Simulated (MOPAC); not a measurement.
# C6H7N (4-methylpyridine): PM6

Aim: the adiabatic ionisation energy of C6H7N (4-methylpyridine) at PM6, from 2 runs. 

The results are computed with MOPAC 23.2.5.

3 further runs of the same task are left out: 3 set aside as unsound or not needed.

**The experiment to reproduce.**

From CRC Handbook of Chemistry and Physics, for the gas at 298.15 K: heat of formation 24.8 kcal/mol.

How close the calculation comes is told below.

### Step 1. The structure to begin with

C6H7N: 14 atoms, total charge 0, spin state singlet. As SMILES, `Cc1ccncc1`. All atoms were displaced at random from a relaxed shape. The run starts from this shape.

Bond lengths: C1–C2 1.503 Å, C2–C3 1.408 Å, C3–C4 1.380 Å, C4–N5 1.327 Å, N5–C6 1.331 Å, C2–C7 1.383 Å, C6–C7 1.384 Å, C1–H8 1.061 Å, C1–H9 1.084 Å, C1–H10 1.094 Å, C3–H11 1.066 Å, C4–H12 1.103 Å, C6–H13 1.099 Å, C7–H14 1.090 Å. Some angles: C1–C2–C3 121.9°, C1–C2–C7 122.0°, C3–C2–C7 116.2°, C2–C3–C4 118.6°, C3–C4–N5 125.7°, C4–N5–C6 115.0°, N5–C6–C7 124.7°, C2–C7–C6 119.9°, C2–C1–H8 110.1°, C2–C1–H9 109.4°.

### Step 2. A geometry optimisation at PM6

Input file input.mop:

```
PM6 EF DISP GNORM=0.02 CYCLES=300 PRECISE MULLIK THREADS=1 AUX(PRECISION=6)
job C6H7N
Cc1ccncc1
C      0.542017    -1.248256     1.500284
C      0.149698    -0.328065     0.378579
C     -0.659049    -0.761288    -0.689854
C     -1.007069     0.149572    -1.666058
N     -0.639443     1.424135    -1.701742
C      0.146750     1.810242    -0.699405
C      0.566737     0.989280     0.332593
H      0.582435    -2.249910     1.153905
H     -0.207931    -1.203220     2.281367
H      1.509845    -0.957402     1.918356
H     -0.992690    -1.772726    -0.733749
H     -1.654378    -0.194720    -2.490422
H      0.448848     2.866961    -0.715863
H      1.178241     1.414699     1.127934
```

The run is started by

```
$ mopac input.mop
```

input.out:

```text
MOPAC v23.2.5
PM6 CALCULATION RESULTS
[...]
 *  GNORM      - EXIT WHEN GRADIENT NORM DROPS BELOW 0.020
[...]
           Empirical Formula: C6 H7 N  =    14 atoms
      MOLECULAR POINT GROUP   :   Cs
[...]
 CYCLE:     1 TIME:   0.000 TIME LEFT:  2.00D  GRAD.:   107.177 HEAT:  27.32986
[...]
 CYCLE:    40 TIME:   0.008 TIME LEFT:  2.00D  GRAD.:     0.018 HEAT:  23.02008
[...]
     SCF FIELD WAS ACHIEVED
[...]
                              SUM =         23.02008 KCAL/MOL = FINAL HEAT OF FORMATION
          TOTAL ENERGY            =      -1009.06998 EV
          ELECTRONIC ENERGY       =      -4356.16806 EV
          CORE-CORE REPULSION     =       3347.09808 EV
          COSMO AREA              =        134.30 SQUARE ANGSTROMS
          COSMO VOLUME            =        125.14 CUBIC ANGSTROMS
          GRADIENT NORM           =          0.01759          =       0.00470 PER ATOM
          IONIZATION POTENTIAL    =         10.048178 EV
          HOMO LUMO ENERGIES (EV) =        -10.048 -0.048
          NO. OF FILLED LEVELS    =         18
          MOLECULAR WEIGHT        =         93.1280         POINT GROUP:  Cs
[...]
                             CARTESIAN COORDINATES
   1    C        0.541492027    -1.241142565     1.479591750
   2    C        0.145129745    -0.324385050     0.372062075
   3    C       -0.669700512    -0.778033877    -0.677542603
   4    C       -1.030397572     0.119781438    -1.692461967
   5    N       -0.627272472     1.417943976    -1.709021372
   6    C        0.160206842     1.847782331    -0.687633278
   7    C        0.566071355     1.015140587     0.365032252
   8    H        0.603268705    -2.289249493     1.155384554
   9    H       -0.193146764    -1.200139276     2.299086401
  10    H        1.518360530    -0.980835494     1.910272667
  11    H       -1.017597097    -1.806465762    -0.706677057
  12    H       -1.664222668    -0.195441698    -2.529537554
  13    H        0.467697972     2.899178713    -0.730015136
[...]
              NET ATOMIC CHARGES AND DIPOLE CONTRIBUTIONS
  ATOM NO.   TYPE          CHARGE      No. of ELECS.   s-Pop       p-Pop
    1          C          -0.520976        4.5210     1.08444     3.43654
    2          C           0.219503        3.7805     1.08532     2.69518
    3          C          -0.340847        4.3408     1.11738     3.22347
    4          C           0.066383        3.9336     1.11481     2.81881
    5          N          -0.335874        5.3359     1.71399     3.62188
    6          C           0.066376        3.9336     1.11480     2.81882
    7          C          -0.340901        4.3409     1.11737     3.22353
    8          H           0.172052        0.8279     0.82795
    9          H           0.177884        0.8221     0.82212
   10          H           0.172160        0.8278     0.82784
   11          H           0.172282        0.8277     0.82772
   12          H           0.159833        0.8402     0.84017
[...]
 DIPOLE           X         Y         Z       TOTAL
 POINT-CHG.     0.520    -1.270     1.571     2.086
 HYBRID         0.275    -0.639     0.772     1.039
 SUM            0.795    -1.909     2.344     3.125
[...]
 * JOB ENDED NORMALLY *
[...]
```

Run time: 0.2 s. Hardware: 1 thread of Arm Neoverse N1, shared host.

The path in brief:

```tsv
step	energy from the first frame kept (eV)	largest force (eV/Å)
0	0.0000	2.6238
2	-0.0949	1.8843
4	-0.1670	0.6912
6	-0.1847	0.1296
8	-0.1856	0.2246
10	-0.1861	0.1480
12	-0.1866	0.0609
14	-0.1866	0.0407
16	-0.1867	0.0207
18	-0.1867	0.0152
20	-0.1868	0.0224
22	-0.1868	0.0103
24	-0.1869	0.0073
26	-0.1869	0.0048
28	-0.1869	0.0029
30	-0.1869	0.0016
32	-0.1869	0.0012
34	-0.1869	0.0006
36	-0.1869	0.0005
38	-0.1869	0.0008
39	-0.1869	0.0004
```

After the run. Bond lengths: C1–C2 1.491 Å, C2–C3 1.404 Å, C3–C4 1.402 Å, C4–N5 1.359 Å, N5–C6 1.359 Å, C2–C7 1.404 Å, C6–C7 1.402 Å, C1–H8 1.099 Å, C1–H9 1.101 Å, C1–H10 1.099 Å, C3–H11 1.086 Å, C4–H12 1.096 Å, C6–H13 1.096 Å, C7–H14 1.086 Å. Some angles: C1–C2–C3 120.7°, C1–C2–C7 120.7°, C3–C2–C7 118.6°, C2–C3–C4 118.9°, C3–C4–N5 123.0°, C4–N5–C6 117.7°, N5–C6–C7 123.0°, C2–C7–C6 118.9°, C2–C1–H8 112.5°, C2–C1–H9 110.6°.

### Step 3. The doublet cation: a geometry optimisation at PM6

Input file input.mop:

```
PM6 DISP GNORM=0.05 UHF CHARGE=1 CYCLES=300 AUX(PRECISION=6) THREADS=1
optimise of C6H7N

C      0.541492 1    -1.241143 1     1.479592 1
C      0.145130 1    -0.324385 1     0.372062 1
C     -0.669701 1    -0.778034 1    -0.677543 1
C     -1.030398 1     0.119781 1    -1.692462 1
N     -0.627272 1     1.417944 1    -1.709021 1
C      0.160207 1     1.847782 1    -0.687633 1
C      0.566071 1     1.015141 1     0.365032 1
H      0.603269 1    -2.289249 1     1.155385 1
H     -0.193147 1    -1.200139 1     2.299086 1
H      1.518361 1    -0.980835 1     1.910273 1
H     -1.017597 1    -1.806466 1    -0.706677 1
H     -1.664223 1    -0.195442 1    -2.529538 1
H      0.467698 1     2.899179 1    -0.730015 1
H      1.195367 1     1.404237 1     1.160108 1
```

The run is started by

```
$ mopac input.mop
```

input.out, cut to the lines that bear on the results:

```text
MOPAC v23.2.5
PM6 CALCULATION RESULTS
[...]
 *  GNORM      - EXIT WHEN GRADIENT NORM DROPS BELOW 0.050
[...]
           Empirical Formula: C6 H7 N  =    14 atoms
      MOLECULAR POINT GROUP   :   Cs
[...]
 CYCLE:     1 TIME:   0.047 TIME LEFT:  2.00D  GRAD.:   134.495 HEAT:  237.5679
[...]
 CYCLE:    32 TIME:   0.000 TIME LEFT:  2.00D  GRAD.:     0.043 HEAT:  227.1149
[...]
     SCF FIELD WAS ACHIEVED
[...]
                              SUM =        227.11495 KCAL/MOL = FINAL HEAT OF FORMATION
          TOTAL ENERGY            =      -1000.21958 EV
          ELECTRONIC ENERGY       =      -4351.00799 EV
          CORE-CORE REPULSION     =       3350.78841 EV
          COSMO AREA              =        134.76 SQUARE ANGSTROMS
          COSMO VOLUME            =        125.42 CUBIC ANGSTROMS
          GRADIENT NORM           =          0.04327          =       0.01156 PER ATOM
          IONIZATION POTENTIAL    =         15.378388 EV
          ALPHA SOMO LUMO (EV)    =        -15.858 -5.735
          BETA  SOMO LUMO (EV)    =        -15.378 -7.538
          NO. OF ALPHA ELECTRONS  =         18
          NO. OF BETA  ELECTRONS  =         17
          MOLECULAR WEIGHT        =         93.1280         POINT GROUP:  Cs
[...]
                             CARTESIAN COORDINATES
[...]
              NET ATOMIC CHARGES AND DIPOLE CONTRIBUTIONS
  ATOM NO.   TYPE          CHARGE      No. of ELECS.   s-Pop       p-Pop
    1          C          -0.537685        4.5377     1.08462     3.45307
    2          C           0.230317        3.7697     1.10044     2.66925
    3          C          -0.203913        4.2039     1.13080     3.07311
    4          C          -0.014256        4.0143     1.12929     2.88496
    5          N           0.151527        4.8485     1.49693     3.35154
    6          C          -0.014346        4.0143     1.12929     2.88506
    7          C          -0.203912        4.2039     1.13083     3.07308
    8          H           0.207803        0.7922     0.79220
    9          H           0.217839        0.7822     0.78216
   10          H           0.208052        0.7919     0.79195
   11          H           0.228045        0.7720     0.77195
   12          H           0.251229        0.7488     0.74877
[...]
                    (S**2)  =    0.891639
[...]
 * JOB ENDED NORMALLY *
[...]
```

It took 0.26 s on 1 thread of Arm Neoverse N1, shared host.

The path in brief:

```tsv
step	energy from the first frame kept (eV)	largest force (eV/Å)
0	0.0000	4.6786
2	-0.3442	2.2676
4	-0.4374	0.5131
6	-0.4496	0.2803
8	-0.4518	0.1788
10	-0.4527	0.1170
12	-0.4526	0.1549
14	-0.4529	0.0798
16	-0.4531	0.0503
18	-0.4532	0.0185
20	-0.4533	0.0115
22	-0.4533	0.0063
24	-0.4533	0.0026
26	-0.4533	0.0025
28	-0.4533	0.0014
30	-0.4533	0.0013
31	-0.4533	0.0008
```

After the run. Bond lengths: C1–C2 1.476 Å, C2–C3 1.417 Å, C3–C4 1.407 Å, C4–N5 1.333 Å, N5–C6 1.334 Å, C2–C7 1.417 Å, C6–C7 1.407 Å, C1–H8 1.105 Å, C1–H9 1.110 Å, C1–H10 1.106 Å, C3–H11 1.101 Å, C4–H12 1.107 Å, C6–H13 1.107 Å, C7–H14 1.101 Å. Some angles: C1–C2–C3 120.6°, C1–C2–C7 120.6°, C3–C2–C7 118.9°, C2–C3–C4 120.6°, C3–C4–N5 113.8°, C4–N5–C6 132.4°, N5–C6–C7 113.8°, C2–C7–C6 120.6°, C2–C1–H8 113.7°, C2–C1–H9 111.6°.

### Step 4. Summary of results

Level: PM6.

```
                                                               quantity           value
                                    run 1, PM6: total energy at the end    -37.08264 Eh
                                              run 1, PM6: dipole moment          3.13 D
                                                run 1, PM6: HOMO energy       -10.05 eV
                                                run 1, PM6: LUMO energy        -0.05 eV
                                              run 1, PM6: HOMO–LUMO gap        10.00 eV
                                          run 1, PM6: heat of formation   23.0 kcal/mol
                                doublet cation: total energy at the end    -36.75739 Eh
                             doublet cation: HOMO energy (over α and β)       -15.38 eV
                             doublet cation: LUMO energy (over α and β)        -7.54 eV
                                      doublet cation: heat of formation  227.1 kcal/mol
                                                   doublet cation: ⟨S²⟩           0.892
adiabatic ionisation energy (to the doublet cation, no zero-point term)        8.850 eV
```

The adiabatic ionisation energy (to the doublet cation, no zero-point term) is 8.85 eV (854 kJ/mol). The optimisation (run 1, PM6) took 39 steps and changed the energy by -0.187 eV. The measured heat of formation at 298 K is 24.8 kcal/mol (CRC Handbook of Chemistry and Physics); the method is off by -1.8 kcal/mol. ⟨S²⟩ (doublet cation) is 0.89 where a pure doublet has 0.75: the reference is spin-contaminated. The optimisation (doublet cation) took 31 steps and changed the energy by -0.453 eV.
